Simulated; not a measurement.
# TiO: how settings move the results, part 2 of 2

The task, for TiO: test the length of the Broyden history, then see how the mixing preconditioner moves the results.

DFT PBEsol, scalar-relativistic, plane waves, PAW. The steps go on from the part before.

### 7 What the length of the Broyden history changes

All start from plain superposed atomic densities. The mixer is switched to Broyden's for this series.

```csv
length of the Broyden history,converged,SCF cycles,energy above the lowest (meV/atom),CPU time
2,yes,13,0.00,33 s
5,yes,11,0.00,33 s
8,yes,12,0.00,31 s
16,yes,11,0.00,32 s
```

Times: CPU seconds on a shared machine, a rough guide.

Residual dr2 (eV) at cycles 1, 3, 5 and 9:

```csv
length of the Broyden history,1,3,5,9
2,1.6e+01,2.5e-01,4.2e-03,1.9e-05
5,1.6e+01,2.5e-01,4.4e-03,7.2e-07
8,1.6e+01,2.5e-01,4.4e-03,3.3e-06
16,1.6e+01,2.5e-01,4.4e-03,3.3e-06
```

### 8 Mixing preconditioner: kerker

File input.yaml:

```yaml
crystal:
  lattice:
    - [4.989087772, 0.0, 0.0]
    - [-2.494543886, 4.3206767523, 0.0]
    - [0.0, 0.0, 2.87331344]
  atoms:
    - { symbol: Ti, position: [0.6666666667, 0.3333333333, 0.5] }
    - { symbol: Ti, position: [0.3333333333, 0.6666666667, 0.5] }
    - { symbol: Ti, position: [0.0, 0.0, 0.0] }
    - { symbol: O, position: [0.60555924, 0.60555924, 0.0] }
    - { symbol: O, position: [0.39444076, 0.0, 0.0] }
    - { symbol: O, position: [0.0, 0.39444076, 0.0] }
basis:
  ecutwfc: 420
kpoints:
  mp_grid: { grid: [12, 12, 12] }
hamiltonian:
  xc: pbesol
scf:
  occupations: { method: gaussian, width: 0.1 }
  mixing: { preconditioner: kerker }
  max_iter: 120
  lower_state_search: "off"
  initial_density: { chi_scale: 0, normalization: atom }
output:
  forces: true
  stress: true
  eigenvalues: true
```

On the command line:

```sh
$ dft run input.yaml --threads 1 --pin off --max-ram 2560MiB --backend cpu --events-out ev --progress --plain --runs-dir out
```

What it wrote (excerpt; [...] marks lines left out):

```text
Warning: RAYON_NUM_THREADS=1 ignored (pool sized by the plan → 1); use --threads N
[...]
Pseudopotentials: kind: paw
Pseudopotential: Ti, paw, valence charge 12, recommended cutoff 420 eV (normal), Ti.paw
Pseudopotential: O, paw, valence charge 6, recommended cutoff 420 eV (normal), O.paw
Functional definition: PBEsol
[...]
Crystal: 6 atoms, lattice volume = 61.938 Å³
Basis set: ecut = 420 eV, 1251 PW (Γ), exchange–correlation on 72×72×40 points (8 copies of the dense FFT grid, shifted against one another)
Bands: 33, of which v1, the nominal top of the filled ones, is band 27 counted from 1 (26 counted from 0)
Symmetry: 12 space group operations
Space group: P-62m (ITA 189), of the structure as read, at distance tolerance 4.0e-5 Å
k-points: 133 of 1728 (time reversal used)
[...]
SCF iter   1: F=—  HF=-9116.669949 eV  |F-HF|=—  |Δ(HF+E_count)|=         —  Δρ=1.55e-1  dr2=1.57e1  ethr=3.10e-3  ⟨swp⟩=4.1  Hψ=17020  notcnv=0
[...]
SCF iter  10: F=-9112.802763 eV  HF=-9112.802763 eV  |F-HF|=1.41e-8  |Δ(HF+E_count)|=   4.63e-8  Δρ=4.00e-6  dr2=1.89e-8  ethr=1.85e-10  ⟨swp⟩=10.4  Hψ=18792  notcnv=0
[...]
SCF converged after 10 iterations
Free energy (F): -9112.802763 eV
[...]
E sigma→0 (E₀):  -9112.800919 eV
Entropy (-TS):   -0.003690 eV (-0.615 meV/atom)
Fermi energy:    15.917378 eV
[...]
--- Forces (eV/Å), atoms counted from 1 ---
  atom   1  Ti     0.00000000     0.00000000     0.00000000
  atom   2  Ti     0.00000000     0.00000000     0.00000000
  atom   3  Ti    -0.00000000    -0.00000000     0.00000000
  atom   4  O      0.01481993     0.02566887     0.00000000
  atom   5  O     -0.02963986     0.00000000     0.00000000
  atom   6  O      0.01481993    -0.02566887     0.00000000
[...]
--- Stress (GPa, compression-positive) ---
       -5.101344      -0.000000       0.000000
       -0.000000      -5.101344       0.000000
        0.000000       0.000000      -7.078834
  P = ⅓ Tr σ = -5.7605 GPa (-57.605 kbar)
--- Band table (eV; the first three rows and the last of 133) ---
[...]
```

It took 31 s on 1 thread of Intel Xeon at 2.70GHz, shared host; peak memory 0.47 GiB.

Result: -1518.8002 eV/atom at zero smearing, pressure -5.76 GPa, largest force 0.030 eV/Å and no gap on the mesh.

### 9 Mixing preconditioner: kerker-dos

input.yaml, as its differences from that of step 8:

```diff
@@ -20,3 +20,3 @@
   occupations: { method: gaussian, width: 0.1 }
-  mixing: { preconditioner: kerker }
+  mixing: { preconditioner: kerker_dos }
   max_iter: 120
```

On the command line:

```sh
$ dft run input.yaml --threads 1 --pin off --max-ram 2560MiB --backend cpu --events-out ev --progress --plain --runs-dir out
```

What it wrote (excerpt; [...] marks lines left out):

```text
Warning: RAYON_NUM_THREADS=1 ignored (pool sized by the plan → 1); use --threads N
[...]
[... 4 set-up lines as earlier in the session ...]
[...]
Crystal: 6 atoms, lattice volume = 61.938 Å³
Basis set: ecut = 420 eV, 1251 PW (Γ), exchange–correlation on 72×72×40 points (8 copies of the dense FFT grid, shifted against one another)
Bands: 33, of which v1, the nominal top of the filled ones, is band 27 counted from 1 (26 counted from 0)
[... 2 set-up lines as earlier in the session ...]
k-points: 133 of 1728 (time reversal used)
[...]
SCF iter   1: F=—  HF=-9116.669949 eV  |F-HF|=—  |Δ(HF+E_count)|=         —  Δρ=1.55e-1  dr2=1.57e1  ethr=3.10e-3  ⟨swp⟩=4.1  Hψ=17020  notcnv=0
[...]
SCF iter  10: F=-9112.802763 eV  HF=-9112.802763 eV  |F-HF|=7.35e-10  |Δ(HF+E_count)|=   1.69e-7  Δρ=1.36e-6  dr2=1.08e-9  ethr=1.85e-10  ⟨swp⟩=10.7  Hψ=19164  notcnv=0
[...]
SCF converged after 10 iterations
Free energy (F): -9112.802763 eV
[...]
E sigma→0 (E₀):  -9112.800918 eV
Entropy (-TS):   -0.003690 eV (-0.615 meV/atom)
Fermi energy:    15.917385 eV
[...]
--- Forces (eV/Å), atoms counted from 1 ---
  atom   1  Ti     0.00000000     0.00000000     0.00000000
  atom   2  Ti     0.00000000    -0.00000000     0.00000000
  atom   3  Ti    -0.00000000    -0.00000000     0.00000000
  atom   4  O      0.01480388     0.02564108     0.00000000
  atom   5  O     -0.02960777     0.00000000     0.00000000
  atom   6  O      0.01480388    -0.02564108     0.00000000
[...]
--- Stress (GPa, compression-positive) ---
       -5.101430      -0.000000       0.000000
       -0.000000      -5.101430       0.000000
        0.000000       0.000000      -7.078537
  P = ⅓ Tr σ = -5.7605 GPa (-57.605 kbar)
--- Band table (eV; the first three rows and the last of 133) ---
[...]
```

It took 36 s on 1 thread of Intel Xeon at 2.70GHz, shared host; peak memory 0.47 GiB.

This run gives -1518.8002 eV/atom at zero smearing, pressure -5.76 GPa, largest force 0.030 eV/Å and no gap on the mesh.

### 10 Mixing preconditioner: ldos

input.yaml, as its differences from that of step 9:

```diff
@@ -20,3 +20,3 @@
   occupations: { method: gaussian, width: 0.1 }
-  mixing: { preconditioner: kerker_dos }
+  mixing: { preconditioner: ldos }
   max_iter: 120
```

On the command line:

```sh
$ dft run input.yaml --threads 1 --pin off --max-ram 2560MiB --backend cpu --events-out ev --progress --plain --runs-dir out
```

What it wrote (excerpt; [...] marks lines left out):

```text
Warning: RAYON_NUM_THREADS=1 ignored (pool sized by the plan → 1); use --threads N
[...]
[... 4 set-up lines as earlier in the session ...]
[...]
Crystal: 6 atoms, lattice volume = 61.938 Å³
Basis set: ecut = 420 eV, 1251 PW (Γ), exchange–correlation on 72×72×40 points (8 copies of the dense FFT grid, shifted against one another)
Bands: 33, of which v1, the nominal top of the filled ones, is band 27 counted from 1 (26 counted from 0)
[... 2 set-up lines as earlier in the session ...]
k-points: 133 of 1728 (time reversal used)
[...]
SCF iter   1: F=—  HF=-9116.669949 eV  |F-HF|=—  |Δ(HF+E_count)|=         —  Δρ=1.55e-1  dr2=1.57e1  ethr=3.10e-3  ⟨swp⟩=4.1  Hψ=17020  notcnv=0
[...]
SCF iter  10: F=-9112.802763 eV  HF=-9112.802763 eV  |F-HF|=2.73e-10  |Δ(HF+E_count)|=  1.78e-10  Δρ=8.90e-7  dr2=4.17e-10  ethr=2.52e-11  ⟨swp⟩=2.0  Hψ=12972  notcnv=0
[...]
SCF converged after 10 iterations
Free energy (F): -9112.802763 eV
[...]
E sigma→0 (E₀):  -9112.800918 eV
Entropy (-TS):   -0.003690 eV (-0.615 meV/atom)
Fermi energy:    15.917384 eV
[...]
--- Forces (eV/Å), atoms counted from 1 ---
  atom   1  Ti     0.00000000     0.00000000     0.00000000
  atom   2  Ti     0.00000000    -0.00000000     0.00000000
  atom   3  Ti    -0.00000000    -0.00000000     0.00000000
  atom   4  O      0.01480358     0.02564054     0.00000000
  atom   5  O     -0.02960715     0.00000000     0.00000000
  atom   6  O      0.01480358    -0.02564054     0.00000000
[...]
--- Stress (GPa, compression-positive) ---
       -5.101425      -0.000000       0.000000
        0.000000      -5.101425       0.000000
        0.000000       0.000000      -7.078566
  P = ⅓ Tr σ = -5.7605 GPa (-57.605 kbar)
--- Band table (eV; the first three rows and the last of 133) ---
[...]
```

Wall time 45 s (1 thread of Intel Xeon at 2.70GHz, shared host); peak memory 0.47 GiB.

Result: -1518.8002 eV/atom at zero smearing, pressure -5.76 GPa, largest force 0.030 eV/Å and no gap on the mesh.

### 11 Mixing preconditioner set to local-kerker

input.yaml, as its differences from that of step 10:

```diff
@@ -20,3 +20,3 @@
   occupations: { method: gaussian, width: 0.1 }
-  mixing: { preconditioner: ldos }
+  mixing: { preconditioner: local_kerker }
   max_iter: 120
```

On the command line:

```sh
$ dft run input.yaml --threads 1 --pin off --max-ram 2560MiB --backend cpu --events-out ev --progress --plain --runs-dir out
```

What it wrote (excerpt; [...] marks lines left out):

```text
Warning: RAYON_NUM_THREADS=1 ignored (pool sized by the plan → 1); use --threads N
[...]
[... 4 set-up lines as earlier in the session ...]
[...]
Crystal: 6 atoms, lattice volume = 61.938 Å³
Basis set: ecut = 420 eV, 1251 PW (Γ), exchange–correlation on 72×72×40 points (8 copies of the dense FFT grid, shifted against one another)
Bands: 33, of which v1, the nominal top of the filled ones, is band 27 counted from 1 (26 counted from 0)
[... 2 set-up lines as earlier in the session ...]
k-points: 133 of 1728 (time reversal used)
[...]
SCF iter   1: F=—  HF=-9116.669949 eV  |F-HF|=—  |Δ(HF+E_count)|=         —  Δρ=1.55e-1  dr2=1.57e1  ethr=3.10e-3  ⟨swp⟩=4.1  Hψ=17020  notcnv=0
[...]
SCF iter  10: F=-9112.802763 eV  HF=-9112.802763 eV  |F-HF|=4.93e-10  |Δ(HF+E_count)|=   1.85e-9  Δρ=1.06e-6  dr2=6.06e-10  ethr=1.52e-11  ⟨swp⟩=2.0  Hψ=14496  notcnv=0
[...]
SCF converged after 10 iterations
Free energy (F): -9112.802763 eV
[...]
E sigma→0 (E₀):  -9112.800918 eV
Entropy (-TS):   -0.003690 eV (-0.615 meV/atom)
Fermi energy:    15.917383 eV
[...]
--- Forces (eV/Å), atoms counted from 1 ---
  atom   1  Ti    -0.00000000     0.00000000     0.00000000
  atom   2  Ti    -0.00000000    -0.00000000     0.00000000
  atom   3  Ti    -0.00000000    -0.00000000     0.00000000
  atom   4  O      0.01480420     0.02564162     0.00000000
  atom   5  O     -0.02960839     0.00000000     0.00000000
  atom   6  O      0.01480420    -0.02564162     0.00000000
[...]
--- Stress (GPa, compression-positive) ---
       -5.101427      -0.000000       0.000000
       -0.000000      -5.101427       0.000000
        0.000000       0.000000      -7.078566
  P = ⅓ Tr σ = -5.7605 GPa (-57.605 kbar)
--- Band table (eV; the first three rows and the last of 133) ---
[...]
```

Run time: 33 s. Hardware: 1 thread of Intel Xeon at 2.70GHz, shared host; peak memory 0.47 GiB.

Read-out: -1518.8002 eV/atom at zero smearing, pressure -5.76 GPa, largest force 0.030 eV/Å and no gap on the mesh.

### 12 Summary: the mixing preconditioner

All start from plain superposed atomic densities.

| mixing preconditioner | converged | SCF cycles | energy above the lowest (meV/atom) | CPU time |
| --- | --- | --- | --- | --- |
| kerker | yes | 10 | 0.00 | 31 s |
| kerker-dos | yes | 10 | 0.00 | 36 s |
| ldos | yes | 10 | 0.00 | 45 s |
| local-kerker | yes | 10 | 0.00 | 33 s |

Times: CPU seconds on a shared machine, a rough guide.

Residual dr2 (eV) at cycles 1, 3, 5 and 9:

```csv
mixing preconditioner,1,3,5,9
kerker,1.6e+01,2.5e-01,5.5e-03,2.2e-07
kerker-dos,1.6e+01,7.4e-01,5.7e-02,7.5e-07
ldos,1.6e+01,1.9e+00,1.9e-02,1.4e-08
local-kerker,1.6e+01,5.2e-01,5.2e-02,8.2e-09
```

### 13 What came out

What follows sums up all 2 parts.

```
                                    quantity                                              value
fewest cycles, length of the Broyden history                                   11 with 5 and 16
        fewest cycles, mixing preconditioner  10 with kerker, kerker-dos, ldos and local-kerker
```

For the length of the Broyden history, the fewest cycles, 11, come with 5 and 16; the most, 13, with 2. All converged runs end on the same energy: here the setting changes the path, not the answer. The mixing preconditioner leaves the count of cycles at 10. The final runs have no spin polarisation, so a magnetic state may lie lower.
